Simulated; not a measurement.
Molecular dynamics of Sr₈H₃N₄, charge -1

Input:

```yaml
crystal:
  lattice:
    - [-3.813498, -2.201724, 6.302261]
    - [3.813498, -2.201724, 6.302261]
    - [0.0, 4.403448, 6.302261]
  atoms:
    - { symbol: Sr, position: [0.7612559, 0.7612559, 0.7612559] }
    - { symbol: Sr, position: [0.2387441, 0.2387441, 0.2387441] }
    - { symbol: "N", position: [0.5, 0.5, 0.5] }
    - { symbol: Sr, position: [0.2612559, 0.2612559, 0.7612559] }
    - { symbol: Sr, position: [0.7387441, 0.7387441, 0.2387441] }
    - { symbol: H, position: [0.5, 0.5, 0.0] }
    - { symbol: "N", position: [0.0, 0.0, 0.5] }
    - { symbol: Sr, position: [0.2612559, 0.7612559, 0.2612559] }
    - { symbol: Sr, position: [0.7387441, 0.2387441, 0.7387441] }
    - { symbol: H, position: [0.5, 0.0, 0.5] }
    - { symbol: "N", position: [0.0, 0.5, 0.0] }
    - { symbol: Sr, position: [0.7612559, 0.2612559, 0.2612559] }
    - { symbol: Sr, position: [0.2387441, 0.7387441, 0.7387441] }
    - { symbol: H, position: [0.0, 0.5, 0.5] }
    - { symbol: "N", position: [0.5, 0.0, 0.0] }
total_charge: -1
basis:
  ecutwfc: 500.0
kpoints:
  mp_grid: { grid: [2, 2, 2] }
hamiltonian:
  xc: r2scan
scf:
  occupations: { method: fermi_dirac, width: 0.05 }
  lower_state_search: "off"
md:
  timestep: 0.75
  n_steps: 50
  ensemble: nve
  temperature: 1400.0
  initial_velocities: maxwell_boltzmann
  seed: 609376
```

Run as:

```bash
$ dft run input.yaml --threads 2 --pin off --max-ram 5120MiB --backend cpu --events-out ev --progress --plain --runs-dir out
```

It starts from an unrelaxed structure (largest force component 0.16 eV/Å).

Output, in part (step lines):

```
md step     0: t =     0.00 fs  T =  1400.0 K  F+E_penalty+E_count = -30030.66728802 eV  E_kin = 2.533496 eV  conserved = -30028.13379204 eV  (10 SCF iters)
md step     1: t =     0.75 fs  T =  1397.0 K  F+E_penalty+E_count = -30030.66187999 eV  E_kin = 2.528093 eV  conserved = -30028.13378668 eV  (9 SCF iters)
md step     2: t =     1.50 fs  T =  1386.6 K  F+E_penalty+E_count = -30030.64300377 eV  E_kin = 2.509236 eV  conserved = -30028.13376730 eV  (9 SCF iters)
md step     3: t =     2.25 fs  T =  1368.9 K  F+E_penalty+E_count = -30030.61100785 eV  E_kin = 2.477274 eV  conserved = -30028.13373350 eV  (9 SCF iters)
md step     4: t =     3.00 fs  T =  1344.4 K  F+E_penalty+E_count = -30030.56647762 eV  E_kin = 2.432792 eV  conserved = -30028.13368558 eV  (9 SCF iters)
md step     5: t =     3.75 fs  T =  1313.3 K  F+E_penalty+E_count = -30030.51022965 eV  E_kin = 2.376607 eV  conserved = -30028.13362310 eV  (5 SCF iters)
md step     6: t =     4.50 fs  T =  1276.4 K  F+E_penalty+E_count = -30030.44330708 eV  E_kin = 2.309761 eV  conserved = -30028.13354638 eV  (5 SCF iters)
md step     7: t =     5.25 fs  T =  1234.2 K  F+E_penalty+E_count = -30030.36697440 eV  E_kin = 2.233518 eV  conserved = -30028.13345596 eV  (5 SCF iters)
md step     8: t =     6.00 fs  T =  1187.7 K  F+E_penalty+E_count = -30030.28271066 eV  E_kin = 2.149358 eV  conserved = -30028.13335247 eV  (5 SCF iters)
md step     9: t =     6.75 fs  T =  1137.8 K  F+E_penalty+E_count = -30030.19219495 eV  E_kin = 2.058959 eV  conserved = -30028.13323637 eV  (4 SCF iters)
md step    10: t =     7.50 fs  T =  1085.4 K  F+E_penalty+E_count = -30030.09728013 eV  E_kin = 1.964169 eV  conserved = -30028.13311160 eV  (9 SCF iters)
md step    11: t =     8.25 fs  T =  1031.7 K  F+E_penalty+E_count = -30029.99994974 eV  E_kin = 1.866966 eV  conserved = -30028.13298339 eV  (4 SCF iters)
md step    12: t =     9.00 fs  T =   977.8 K  F+E_penalty+E_count = -30029.90225464 eV  E_kin = 1.769400 eV  conserved = -30028.13285505 eV  (5 SCF iters)
md step    13: t =     9.75 fs  T =   924.8 K  F+E_penalty+E_count = -30029.80622773 eV  E_kin = 1.673496 eV  conserved = -30028.13273216 eV  (4 SCF iters)
md step    14: t =    10.50 fs  T =   873.7 K  F+E_penalty+E_count = -30029.71378499 eV  E_kin = 1.581161 eV  conserved = -30028.13262366 eV  (4 SCF iters)
md step    15: t =    11.25 fs  T =   825.6 K  F+E_penalty+E_count = -30029.62661993 eV  E_kin = 1.494084 eV  conserved = -30028.13253630 eV  (4 SCF iters)
md step    16: t =    12.00 fs  T =   781.2 K  F+E_penalty+E_count = -30029.54610672 eV  E_kin = 1.413633 eV  conserved = -30028.13247373 eV  (4 SCF iters)
md step    17: t =    12.75 fs  T =   740.9 K  F+E_penalty+E_count = -30029.47322794 eV  E_kin = 1.340790 eV  conserved = -30028.13243830 eV  (4 SCF iters)
md step    18: t =    13.50 fs  T =   705.2 K  F+E_penalty+E_count = -30029.40854001 eV  E_kin = 1.276110 eV  conserved = -30028.13242973 eV  (5 SCF iters)
md step    19: t =    14.25 fs  T =   674.0 K  F+E_penalty+E_count = -30029.35218249 eV  E_kin = 1.219738 eV  conserved = -30028.13244461 eV  (4 SCF iters)
md step    20: t =    15.00 fs  T =   647.3 K  F+E_penalty+E_count = -30029.30393010 eV  E_kin = 1.171453 eV  conserved = -30028.13247740 eV  (8 SCF iters)
md step    21: t =    15.75 fs  T =   624.9 K  F+E_penalty+E_count = -30029.26327747 eV  E_kin = 1.130757 eV  conserved = -30028.13252083 eV  (4 SCF iters)
md step    22: t =    16.50 fs  T =   606.2 K  F+E_penalty+E_count = -30029.22954132 eV  E_kin = 1.096973 eV  conserved = -30028.13256830 eV  (4 SCF iters)
md step    23: t =    17.25 fs  T =   590.9 K  F+E_penalty+E_count = -30029.20196324 eV  E_kin = 1.069349 eV  conserved = -30028.13261463 eV  (4 SCF iters)
md step    24: t =    18.00 fs  T =   578.6 K  F+E_penalty+E_count = -30029.17979761 eV  E_kin = 1.047142 eV  conserved = -30028.13265544 eV  (4 SCF iters)
md step    25: t =    18.75 fs  T =   569.0 K  F+E_penalty+E_count = -30029.16237596 eV  E_kin = 1.029688 eV  conserved = -30028.13268830 eV  (3 SCF iters)
md step    26: t =    19.50 fs  T =   561.7 K  F+E_penalty+E_count = -30029.14914323 eV  E_kin = 1.016430 eV  conserved = -30028.13271308 eV  (4 SCF iters)
md step    27: t =    20.25 fs  T =   556.4 K  F+E_penalty+E_count = -30029.13966636 eV  E_kin = 1.006936 eV  conserved = -30028.13273019 eV  (3 SCF iters)
md step    28: t =    21.00 fs  T =   553.1 K  F+E_penalty+E_count = -30029.13362191 eV  E_kin = 1.000880 eV  conserved = -30028.13274198 eV  (4 SCF iters)
md step    29: t =    21.75 fs  T =   551.5 K  F+E_penalty+E_count = -30029.13076850 eV  E_kin = 0.998018 eV  conserved = -30028.13275092 eV  (3 SCF iters)
md step    30: t =    22.50 fs  T =   551.6 K  F+E_penalty+E_count = -30029.13091236 eV  E_kin = 0.998153 eV  conserved = -30028.13275962 eV  (9 SCF iters)
md step    31: t =    23.25 fs  T =   553.2 K  F+E_penalty+E_count = -30029.13387150 eV  E_kin = 1.001101 eV  conserved = -30028.13277065 eV  (4 SCF iters)
md step    32: t =    24.00 fs  T =   556.3 K  F+E_penalty+E_count = -30029.13944565 eV  E_kin = 1.006661 eV  conserved = -30028.13278473 eV  (4 SCF iters)
md step    33: t =    24.75 fs  T =   560.7 K  F+E_penalty+E_count = -30029.14739362 eV  E_kin = 1.014591 eV  conserved = -30028.13280302 eV  (4 SCF iters)
md step    34: t =    25.50 fs  T =   566.2 K  F+E_penalty+E_count = -30029.15742147 eV  E_kin = 1.024597 eV  conserved = -30028.13282488 eV  (4 SCF iters)
md step    35: t =    26.25 fs  T =   572.7 K  F+E_penalty+E_count = -30029.16918239 eV  E_kin = 1.036333 eV  conserved = -30028.13284969 eV  (4 SCF iters)
md step    36: t =    27.00 fs  T =   579.9 K  F+E_penalty+E_count = -30029.18228779 eV  E_kin = 1.049411 eV  conserved = -30028.13287648 eV  (4 SCF iters)
md step    37: t =    27.75 fs  T =   587.6 K  F+E_penalty+E_count = -30029.19632894 eV  E_kin = 1.063425 eV  conserved = -30028.13290348 eV  (4 SCF iters)
md step    38: t =    28.50 fs  T =   595.7 K  F+E_penalty+E_count = -30029.21090571 eV  E_kin = 1.077978 eV  conserved = -30028.13292791 eV  (4 SCF iters)
md step    39: t =    29.25 fs  T =   603.8 K  F+E_penalty+E_count = -30029.22565916 eV  E_kin = 1.092712 eV  conserved = -30028.13294691 eV  (3 SCF iters)
md step    40: t =    30.00 fs  T =   611.9 K  F+E_penalty+E_count = -30029.24030381 eV  E_kin = 1.107344 eV  conserved = -30028.13296016 eV  (8 SCF iters)
md step    41: t =    30.75 fs  T =   619.8 K  F+E_penalty+E_count = -30029.25465586 eV  E_kin = 1.121689 eV  conserved = -30028.13296708 eV  (4 SCF iters)
md step    42: t =    31.50 fs  T =   627.6 K  F+E_penalty+E_count = -30029.26865307 eV  E_kin = 1.135689 eV  conserved = -30028.13296417 eV  (4 SCF iters)
md step    43: t =    32.25 fs  T =   635.2 K  F+E_penalty+E_count = -30029.28236286 eV  E_kin = 1.149411 eV  conserved = -30028.13295196 eV  (4 SCF iters)
md step    44: t =    33.00 fs  T =   642.7 K  F+E_penalty+E_count = -30029.29597599 eV  E_kin = 1.163042 eV  conserved = -30028.13293383 eV  (4 SCF iters)
md step    45: t =    33.75 fs  T =   650.3 K  F+E_penalty+E_count = -30029.30978399 eV  E_kin = 1.176873 eV  conserved = -30028.13291133 eV  (4 SCF iters)
md step    46: t =    34.50 fs  T =   658.3 K  F+E_penalty+E_count = -30029.32413971 eV  E_kin = 1.191252 eV  conserved = -30028.13288730 eV  (4 SCF iters)
md step    47: t =    35.25 fs  T =   666.7 K  F+E_penalty+E_count = -30029.33940256 eV  E_kin = 1.206535 eV  conserved = -30028.13286723 eV  (4 SCF iters)
md step    48: t =    36.00 fs  T =   675.8 K  F+E_penalty+E_count = -30029.35587233 eV  E_kin = 1.223016 eV  conserved = -30028.13285682 eV  (5 SCF iters)
md step    49: t =    36.75 fs  T =   685.7 K  F+E_penalty+E_count = -30029.37371833 eV  E_kin = 1.240859 eV  conserved = -30028.13285918 eV  (5 SCF iters)
md step    50: t =    37.50 fs  T =   696.3 K  F+E_penalty+E_count = -30029.39291342 eV  E_kin = 1.260036 eV  conserved = -30028.13287756 eV  (8 SCF iters)
```

The run went to its last step. The conserved energy stayed within 0.091 meV per atom of its start (net change 0.061 meV per atom), so the integration is sound. A run of 0.037 ps of so small a system gives no equilibrium averages. Limits of this set-up: charged cell in a uniform background, uncorrected.

Mean squared displacements from the first frame to the last, about the centre of mass: Sr 0.02 Å², N 0.09 Å², H 0.15 Å².

Last frame:

```xyz
15
Lattice="-3.8135 -2.2017 6.3023 3.8135 -2.2017 6.3023 0.0000 4.4034 6.3023" Properties=species:S:1:pos:R:3
Sr 0.044 -0.108 14.354
Sr -0.015 -0.026 4.580
N 0.056 0.141 9.607
Sr 0.201 2.419 8.118
Sr -0.070 -2.268 10.851
H 0.325 -2.094 6.064
N 0.051 2.214 2.771
Sr 1.876 -1.046 8.055
Sr -2.098 1.047 10.813
H -1.635 0.951 6.479
N 2.067 -1.052 3.162
Sr -1.848 -1.178 8.019
Sr 1.848 1.081 10.849
H 2.175 1.013 6.037
N -1.850 -0.796 3.320
```

Time of the run: 26 min on 2 threads of Arm Neoverse N1 (shared host), peak memory 1.8 GiB.
